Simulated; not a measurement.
# CF₂NOSi radical: single points with varied inputs

Aim: run CF₂NOSi radical under a spread of inputs, and see what each costs and gives.

Method: the settings change from run to run; program: unnamed code, Gaussian basis.

### Step 1. The geometry

An earlier PBE0-D4 in a triple-zeta def2 set relaxation fixed the geometry.

SMILES `O=C=N[Si](F)F`, 6 atoms, charge 0, spin multiplicity 2.

Atoms are counted from 1 here; the program's logs count them from 0.

Bond lengths: O1–C2 1.159 Å, C2–N3 1.201 Å, N3–Si4 1.695 Å, Si4–F5 1.584 Å, Si4–F6 1.584 Å. Angles: O1–C2–N3 177.6°, C2–N3–Si4 150.4°, N3–Si4–F5 108.0°, N3–Si4–F6 108.1°, F5–Si4–F6 107.1°.

### Step 2. wB97X/aug-cc-pVDZ

Set apart from the defaults: atoms shaken by 0.15 Å, the search for lower states set to full.

The input, in.yaml:

```yaml
crystal:
  periodic: [false, false, false]
  atoms:
    - {symbol: O, position_ang: [1.164214, -2.172935, 1.337741]}
    - {symbol: C, position_ang: [0.901571, -1.331936, 0.620204]}
    - {symbol: N, position_ang: [0.439868, -0.187676, 0.303483]}
    - {symbol: Si, position_ang: [-0.891564, 0.416889, -0.792541]}
    - {symbol: F, position_ang: [-0.342646, 1.250830, -1.711371]}
    - {symbol: F, position_ang: [-1.661806, 1.499519, 0.308836]}
basis:
  gaussian: {orbitals: aug-cc-pVDZ}
magnetization: {spin_polarized: true, initial_magnetization: 1}
hamiltonian: {xc: {name: wB97X}}
scf: {lower_state_search: full}
```

Launch:

```console
$ dft run in.yaml --threads 4 --pin off --events-out ev --progress --plain --max-ram 10444MiB
```

Log, shortened:

```text
Functional definition: wB97X
  name "wB97X"
  cite "Chai & Head-Gordon, J. Chem. Phys. 128, 084106 (2008) doi:10.1063/1.2834918"
  cite "Becke, J. Chem. Phys. 107, 8554 (1997) doi:10.1063/1.475007"
[...]
  # The coefficients of nought are those of the uniform gas.
[...]
      + exact_x_lr(omega)
[...]
      + integral(e_c_pw_opposite_spin*poly(b97_u_opposite, 1, cos1, cos2, cos3, cos4))
1309 factors; their error is unknown
470 factors; integrals over basis functions are off by at most 1.1e-5 eV
[...]
mean field -17883.80191735 eV, -657.2175983864 hartree, gradient 2.1e-5 eV, S^2 0.752462; 3 other end points of the search recorded, 0 dependent functions left out
reference -17883.80186968 eV, -657.2175966345 hartree; 27, 26 occupied and 115, 116 virtual orbitals, 1309 factors
Total energy: -17883.80186968 eV, -657.2175966345 hartree
```

Run time: 17 s. Hardware: 4 threads of Arm Neoverse V2, shared host; peak memory 0.73 GiB.

⟨S²⟩ 0.752.

### Step 3. RPBE/cc-pVDZ

This run has charge -1, multiplicity 1, a grid of angular degree 47, D3(BJ) dispersion, the search for lower states set to off.

The input, in.yaml:

```yaml
crystal:
  periodic: [false, false, false]
  atoms:
    - {symbol: O, position_ang: [1.396766, -2.100880, 1.219891]}
    - {symbol: C, position_ang: [0.876340, -1.185195, 0.736898]}
    - {symbol: N, position_ang: [0.373236, -0.206081, 0.255532]}
    - {symbol: Si, position_ang: [-0.850342, 0.522120, -0.663912]}
    - {symbol: F, position_ang: [-0.164850, 1.323015, -1.846562]}
    - {symbol: F, position_ang: [-1.589051, 1.583021, 0.252054]}
basis:
  gaussian: {orbitals: cc-pVDZ, final_grid: {core_spheres: 20, valence_spheres: 16, degree: 47}}
total_charge: -1
hamiltonian: {xc: {name: RPBE}, dispersion: d3bj}
scf: {lower_state_search: off}
```

Launched as before.

Log, shortened:

```text
Functional definition: RPBE
  name "RPBE"
  cite "Hammer, Hansen & Nørskov, Phys. Rev. B 59, 7413 (1999) doi:10.1103/PhysRevB.59.7413"
  cite "Perdew, Burke & Ernzerhof, Phys. Rev. Lett. 77, 3865 (1996) doi:10.1103/PhysRevLett.77.3865"
[...]
1023 factors; their error is unknown
[...]
mean field -17887.38709864 eV, -657.3493513685 hartree, gradient 7.7e-7 eV, S^2 0.000000; 0 other end points of the search recorded, 0 dependent functions left out
reference -17887.38712597 eV, -657.3493523730 hartree; 27, 27 occupied and 61, 61 virtual orbitals, 1023 factors
Total energy: -17888.15933979 eV, -657.3777307074 hartree
Checks for a lower state left out: stability, starts, cluster_reference, orbital_swaps, neighbouring_geometries, increment
```

Wall time 0.55 s (4 threads of Arm Neoverse V2, shared host).

### Step 4. CAM-B3LYP/6-31G

Set apart from the defaults: D3(BJ) with three-body dispersion, high accuracy.

Changes to in.yaml since step 3:

```diff
@@ -10,5 +10,6 @@
 basis:
-  gaussian: {orbitals: cc-pVDZ, final_grid: {core_spheres: 20, valence_spheres: 16, degree: 47}}
-total_charge: -1
-hamiltonian: {xc: {name: RPBE}, dispersion: d3bj}
-scf: {lower_state_search: off}
+  gaussian: {orbitals: 6-31G}
+magnetization: {spin_polarized: true, initial_magnetization: 1}
+hamiltonian: {xc: {name: CAM-B3LYP}, dispersion: d3bjatm}
+accuracy: high
+output: {forces: true}
```

Launched as before.

Log, shortened:

```text
Functional definition: CAM-B3LYP
  name "CAM-B3LYP"
  cite "Yanai, Tew & Handy, Chem. Phys. Lett. 393, 51 (2004) doi:10.1016/j.cplett.2004.06.011"
  cite "Iikura, Tsuneda, Yanai & Hirao, J. Chem. Phys. 115, 3540 (2001) doi:10.1063/1.1383587"
  cite "Becke, Phys. Rev. A 38, 3098 (1988) doi:10.1103/PhysRevA.38.3098"
  cite "Lee, Yang & Parr, Phys. Rev. B 37, 785 (1988) doi:10.1103/PhysRevB.37.785"
  cite "Vosko, Wilk & Nusair, Can. J. Phys. 58, 1200 (1980) doi:10.1139/p80-159"
[...]
  # Exact exchange under (alpha + beta erf(omega r))/r, Becke's under what is left of 1/r.
[...]
1271 factors; integrals over basis functions are off by at most 3.5e-9 eV
345 factors; integrals over basis functions are off by at most 1.5e-9 eV
[...]
mean field -17879.39420289 eV, -657.0556178675 hartree, gradient 4.8e-8 eV, S^2 0.751772; 0 other end points of the search recorded, 0 dependent functions left out
[...]
reference -17879.39421975 eV, -657.0556184873 hartree; 27, 26 occupied and 31, 32 virtual orbitals, 1271 factors
Total energy: -17879.49431864 eV, -657.0592970535 hartree
Atom 0 at     1.396766    -2.100880     1.219891 Å, force     1.231901    -2.231546     1.151937 eV/Å
Atom 1 at     0.876340    -1.185195     0.736898 Å, force    -0.485468     1.678849    -0.572477 eV/Å
Atom 2 at     0.373236    -0.206081     0.255532 Å, force     0.118437    -0.343179     0.126642 eV/Å
Atom 3 at    -0.850342     0.522120    -0.663912 Å, force    -0.695388    -3.243753    -0.080797 eV/Å
Atom 4 at    -0.164850     1.323015    -1.846562 Å, force     1.495890     1.780759    -2.641444 eV/Å
Atom 5 at    -1.589051     1.583021     0.252054 Å, force    -1.665371     2.358871     2.016139 eV/Å
Dipole moment:    -0.211067    -0.323251    -0.102364 e Å
```

Wall time 3.1 s (4 threads of Arm Neoverse V2, shared host); peak memory 0.31 GiB.

Largest force 3.522 eV/Å, dipole 1.92 D, ⟨S²⟩ 0.752.

### Step 5. B2GP-PLYP/pcseg-2

Options: charge -1, multiplicity 1, finite nuclei, a point charge of 0.50 e beside it.

Changes to in.yaml since step 4:

```diff
@@ -10,6 +10,4 @@
 basis:
-  gaussian: {orbitals: 6-31G}
-magnetization: {spin_polarized: true, initial_magnetization: 1}
-hamiltonian: {xc: {name: CAM-B3LYP}, dispersion: d3bjatm}
-accuracy: high
-output: {forces: true}
+  gaussian: {orbitals: pcseg-2, nuclear_model: gaussian, point_charges: [{charge: 0.50, position_ang: [4.533, -0.474, 0.654]}]}
+total_charge: -1
+hamiltonian: {xc: {name: B2GP-PLYP}}
```

The command is unchanged.

Log, shortened:

```text
Functional definition: B2GP-PLYP
  name "B2GP-PLYP"
  cite "Karton, Tarnopolsky, Lamère, Schatz & Martin, J. Phys. Chem. A 112, 12868 (2008) doi:10.1021/jp801805p"
  cite "Becke, Phys. Rev. A 38, 3098 (1988) doi:10.1103/PhysRevA.38.3098"
  cite "Lee, Yang & Parr, Phys. Rev. B 37, 785 (1988) doi:10.1103/PhysRevB.37.785"
[...]
1151 factors; integrals over basis functions are off by at most 9.2e-4 eV
[...]
mean field -17870.47557484 eV, -656.7278643320 hartree, gradient 1.9e-6 eV, S^2 0.000000; 0 other end points of the search recorded, 0 dependent functions left out
10 core orbitals not correlated: weight in the atoms' cores, before any rotation towards them, 1.000 or more for the frozen orbitals, at most 0.000 for the correlated occupied ones
reference -17870.47569131 eV, -656.7278686123 hartree; 17, 17 occupied and 157, 157 virtual orbitals, 1151 factors
second order -36.07381416 eV of doubles, -0.00000000 eV of singles
Total energy: -17883.46226441 eV, -657.2051163711 hartree
```

It took 2.9 s on 4 threads of Arm Neoverse V2, shared host; peak memory 0.38 GiB.

### Step 6. wB97X/STO-3G

This run has density fitting with cc-pVTZ-jkfit.

Changes to in.yaml since step 5:

```diff
@@ -10,4 +10,4 @@
 basis:
-  gaussian: {orbitals: pcseg-2, nuclear_model: gaussian, point_charges: [{charge: 0.50, position_ang: [4.533, -0.474, 0.654]}]}
-total_charge: -1
-hamiltonian: {xc: {name: B2GP-PLYP}}
+  gaussian: {orbitals: STO-3G, fitting: {mean_field: cc-pVTZ-jkfit}}
+magnetization: {spin_polarized: true, initial_magnetization: 1}
+hamiltonian: {xc: {name: wB97X}}
```

Same command.

Log, shortened:

```text
Functional definition: wB97X
  name "wB97X"
  cite "Chai & Head-Gordon, J. Chem. Phys. 128, 084106 (2008) doi:10.1063/1.2834918"
  cite "Becke, J. Chem. Phys. 107, 8554 (1997) doi:10.1063/1.475007"
[...]
  # The coefficients of nought are those of the uniform gas.
[...]
      + exact_x_lr(omega)
[...]
      + integral(e_c_pw_opposite_spin*poly(b97_u_opposite, 1, cos1, cos2, cos3, cos4))
516 factors; integrals over basis functions are off by at most 8.4e-4 eV
516 factors; integrals over basis functions are off by at most 3.0e-7 eV
[...]
mean field -17651.89347058 eV, -648.6951201607 hartree, gradient 2.8e-5 eV, S^2 0.754494; 0 other end points of the search recorded, 0 dependent functions left out
reference -17651.89345962 eV, -648.6951197580 hartree; 27, 26 occupied and 7, 8 virtual orbitals, 516 factors
Total energy: -17651.89345962 eV, -648.6951197580 hartree
```

It took 1.3 s on 4 threads of Arm Neoverse V2, shared host.

⟨S²⟩ 0.754.

### Step 7. wB97X-V/x2c-TZVPPall

Set apart from the defaults: restricted open-shell orbitals, high accuracy.

Changes to in.yaml since step 6:

```diff
@@ -10,4 +10,6 @@
 basis:
-  gaussian: {orbitals: STO-3G, fitting: {mean_field: cc-pVTZ-jkfit}}
-magnetization: {spin_polarized: true, initial_magnetization: 1}
-hamiltonian: {xc: {name: wB97X}}
+  gaussian: {orbitals: x2c-TZVPPall}
+magnetization: {spin_polarized: false, initial_magnetization: 1}
+hamiltonian: {xc: {name: wB97X-V}}
+accuracy: high
+output: {forces: true}
```

The command is unchanged.

Log, shortened:

```text
Functional definition: wB97X-V
  name "wB97X-V"
  cite "Mardirossian & Head-Gordon, Phys. Chem. Chem. Phys. 16, 9904 (2014) doi:10.1039/C3CP54374A"
  cite "Becke, J. Chem. Phys. 107, 8554 (1997) doi:10.1063/1.475007"
  cite "Vydrov & Van Voorhis, J. Chem. Phys. 133, 244103 (2010) doi:10.1063/1.3521275"
[...]
      + integral(e_c_pw_opposite_spin*poly(b97_u_opposite, cos0, cos1)) + vv10(b, c)
3176 factors; integrals over basis functions are off by at most 2.3e-8 eV
391 factors; integrals over basis functions are off by at most 1.7e-9 eV
[...]
mean field -17912.41378196 eV, -658.2690650168 hartree, gradient 3.5e-8 eV, S^2 0.750000; 0 other end points of the search recorded, 0 dependent functions left out
[...]
reference -17912.41378188 eV, -658.2690650140 hartree; 27, 26 occupied and 170, 171 virtual orbitals, 3176 factors
Total energy: -17912.41378188 eV, -658.2690650140 hartree
Relativity: scalar
Atom 0 at     1.396766    -2.100880     1.219891 Å, force     0.085515    -0.153204     0.079576 eV/Å
Atom 1 at     0.876340    -1.185195     0.736898 Å, force    -0.007294    -0.010617    -0.003636 eV/Å
Atom 2 at     0.373236    -0.206081     0.255532 Å, force     0.024181     0.104906     0.000634 eV/Å
Atom 3 at    -0.850342     0.522120    -0.663912 Å, force    -0.090894    -0.136144    -0.045577 eV/Å
Atom 4 at    -0.164850     1.323015    -1.846562 Å, force     0.069540     0.083257    -0.126092 eV/Å
Atom 5 at    -1.589051     1.583021     0.252054 Å, force    -0.081048     0.111801     0.095095 eV/Å
Dipole moment:    -0.134347    -0.138848    -0.074642 e Å
```

Wall time 40 s (4 threads of Arm Neoverse V2, shared host); peak memory 1.6 GiB.

Largest force 0.193 eV/Å, dipole 0.99 D.

### Step 8. BLYP/6-31++G**

This run has D4 dispersion.

Changes to in.yaml since step 7:

```diff
@@ -10,6 +10,4 @@
 basis:
-  gaussian: {orbitals: x2c-TZVPPall}
-magnetization: {spin_polarized: false, initial_magnetization: 1}
-hamiltonian: {xc: {name: wB97X-V}}
-accuracy: high
-output: {forces: true}
+  gaussian: {orbitals: "6-31++G**"}
+magnetization: {spin_polarized: true, initial_magnetization: 1}
+hamiltonian: {xc: {name: BLYP}, dispersion: d4}
```

Launched as before.

Log:

```text
Functional definition: BLYP
  name "BLYP"
  cite "Becke, Phys. Rev. A 38, 3098 (1988) doi:10.1103/PhysRevA.38.3098"
  cite "Lee, Yang & Parr, Phys. Rev. B 37, 785 (1988) doi:10.1103/PhysRevB.37.785"
  parameter beta = 0.0042
  parameter a = 0.04918
  parameter b = 0.132
  parameter c = 0.2533
  parameter d = 0.349
  exchange = b88_x(beta = beta)
  correlation = lyp_c(a = a, b = b, c = c, d = d)
1069 factors; their error is unknown
mean field evaluation 1: about -17874.2525 eV, gradient 6.0e1 eV
mean field evaluation 2: about -17829.6149 eV, gradient 1.1e2 eV
mean field evaluation 4: about -17885.9417 eV, gradient 1.7e1 eV
mean field evaluation 8: about -17887.0878 eV, gradient 2.8e-1 eV
mean field evaluation 16: about -17887.0480 eV, gradient 1.8e-4 eV
mean field -17887.04799591 eV, -657.3368895729 hartree, gradient 4.6e-5 eV, S^2 0.751034; 0 other end points of the search recorded, 0 dependent functions left out
reference -17887.04837280 eV, -657.3369034235 hartree; 27, 26 occupied and 91, 92 virtual orbitals, 1069 factors
Total energy: -17887.35605058 eV, -657.3482103736 hartree
```

Run time: 1.8 s. Hardware: 4 threads of Arm Neoverse V2, shared host.

⟨S²⟩ 0.751.

### Step 9. r2SCAN0/cc-pVTZ-DK

This run has charge +1, multiplicity 1, the search for lower states set to light.

Changes to in.yaml since step 8:

```diff
@@ -10,4 +10,5 @@
 basis:
-  gaussian: {orbitals: "6-31++G**"}
-magnetization: {spin_polarized: true, initial_magnetization: 1}
-hamiltonian: {xc: {name: BLYP}, dispersion: d4}
+  gaussian: {orbitals: cc-pVTZ-DK}
+total_charge: 1
+hamiltonian: {xc: {name: r2SCAN0}}
+scf: {lower_state_search: light}
```

Launched as before.

Log, shortened:

```text
Functional definition: r2SCAN0
  name "r2SCAN0"
  cite "Bursch, Neugebauer, Ehlert & Grimme, J. Chem. Phys. 156, 134105 (2022) doi:10.1063/5.0086040"
  cite "Furness, Kaplan, Ning, Perdew & Sun, J. Phys. Chem. Lett. 11, 8208 (2020) doi:10.1021/acs.jpclett.0c02405"
  cite "Furness, Kaplan, Ning, Perdew & Sun, J. Phys. Chem. Lett. 11, 9248 (2020) doi:10.1021/acs.jpclett.0c03077"
  parent r2scan
[...]
1096 factors; their error is unknown
[...]
mean field -17899.76196246 eV, -657.8041192259 hartree, gradient 5.9e-5 eV, S^2 0.000000; 0 other end points of the search recorded, 0 dependent functions left out
reference -17899.76196877 eV, -657.8041194578 hartree; 26, 26 occupied and 158, 158 virtual orbitals, 1096 factors
Total energy: -17899.76196877 eV, -657.8041194578 hartree
Relativity: scalar
```

Run time: 2.8 s. Hardware: 4 threads of Arm Neoverse V2, shared host; peak memory 0.41 GiB.

### Step 10. MP2/6-31++G**

Options: charge +1, multiplicity 1, atoms shaken by 0.03 Å, finite nuclei.

The input, in.yaml:

```yaml
crystal:
  periodic: [false, false, false]
  atoms:
    - {symbol: O, position_ang: [1.482938, -2.048531, 1.249002]}
    - {symbol: C, position_ang: [0.855611, -1.213531, 0.772295]}
    - {symbol: N, position_ang: [0.338405, -0.249196, 0.255919]}
    - {symbol: Si, position_ang: [-0.821844, 0.439999, -0.617693]}
    - {symbol: F, position_ang: [-0.138645, 1.313699, -1.849550]}
    - {symbol: F, position_ang: [-1.591777, 1.594044, 0.282074]}
basis:
  gaussian: {orbitals: "6-31++G**", nuclear_model: gaussian}
total_charge: 1
hamiltonian: {xc: {name: HF}}
correlation: {method: mp2}
output: {forces: true}
```

Launched as before.

Log, shortened:

```text
Functional definition: HF
  name "HF"
  cite "Fock, Z. Phys. 61, 126 (1930) doi:10.1007/BF01340294"
  parent pbe
[...]
998 factors; integrals over basis functions are off by at most 6.4e-4 eV
[...]
mean field -17816.64059181 eV, -654.7494651964 hartree, gradient 1.1e-6 eV, S^2 0.000000; 0 other end points of the search recorded, 0 dependent functions left out
10 core orbitals not correlated: weight in the atoms' cores, before any rotation towards them, 1.000 or more for the frozen orbitals, at most 0.000 for the correlated occupied ones
reference -17816.64059181 eV, -654.7494651964 hartree; 16, 16 occupied and 92, 92 virtual orbitals, 998 factors
second order -24.37417334 eV of doubles, -0.00000000 eV of singles
[...]
Total energy: -17841.01476516 eV, -655.6451995453 hartree
Atom 0 at     1.482938    -2.048531     1.249002 Å, force     0.637234    -1.276518     0.827444 eV/Å
Atom 1 at     0.855611    -1.213531     0.772295 Å, force     1.316398    -1.623304     0.719610 eV/Å
Atom 2 at     0.338405    -0.249196     0.255919 Å, force    -1.710242     0.896926    -1.146586 eV/Å
Atom 3 at    -0.821844     0.439999    -0.617693 Å, force     1.615723     6.675179     0.139240 eV/Å
Atom 4 at    -0.138645     1.313699    -1.849550 Å, force    -1.871225    -2.186718     1.129827 eV/Å
Atom 5 at    -1.591777     1.594044     0.282074 Å, force     0.012112    -2.485565    -1.669535 eV/Å
Dipole moment:    -0.457113    -0.691075    -0.191933 e Å
```

Wall time 1.5 s (4 threads of Arm Neoverse V2, shared host); peak memory 0.26 GiB.

Largest force 6.869 eV/Å.

### Step 11. The runs in one table

| level | charge | multiplicity | geometry | functions | energy (eV) | time |
| --- | --- | --- | --- | --- | --- | --- |
| wB97X/aug-cc-pVDZ | 0 | 2 | shaken | 142 | -17883.802 | 17 s |
| RPBE/cc-pVDZ | -1 | 1 | relaxed | 88 | -17888.159 | 0.55 s |
| CAM-B3LYP/6-31G | 0 | 2 | relaxed | 58 | -17879.494 | 3.1 s |
| B2GP-PLYP/pcseg-2 | -1 | 1 | relaxed, point charge | 184 | -17883.462 | 2.9 s |
| wB97X/STO-3G | 0 | 2 | relaxed | 34 | -17651.893 | 1.3 s |
| wB97X-V/x2c-TZVPPall | 0 | 2 | relaxed | 197 | -17912.414 | 40 s |
| BLYP/6-31++G** | 0 | 2 | relaxed | 118 | -17887.356 | 1.8 s |
| r2SCAN0/cc-pVTZ-DK | 1 | 1 | relaxed | 184 | -17899.762 | 2.8 s |
| MP2/6-31++G** | 1 | 1 | shaken | 118 | -17841.015 | 1.5 s |

### Step 12. Outcome

| quantity | value |
| --- | --- |
| runs | 9 |
| quickest | RPBE/cc-pVDZ, 0.55 s |
| slowest | wB97X-V/x2c-TZVPPall, 40 s |
| spread of total energies, same state and geometry | 260.5 eV |
| dipole, same state and geometry | 0.99 to 1.92 D |

wB97X-V/x2c-TZVPPall took 73 times as long as RPBE/cc-pVDZ. The jobs differ in tasks and options as well as level. The totals spread over 261 eV; they can't be compared across methods or bases. Some of these runs are scalar-relativistic and others not, which shifts the totals of all-electron atoms past neon by eV; core potentials, where a basis has them, take the core out of the total altogether. At the PBE0-D4/def2-TZVP geometry and in the same state, runs without warnings or point charges leave forces up to 3.52 eV/Å (CAM-B3LYP/6-31G).
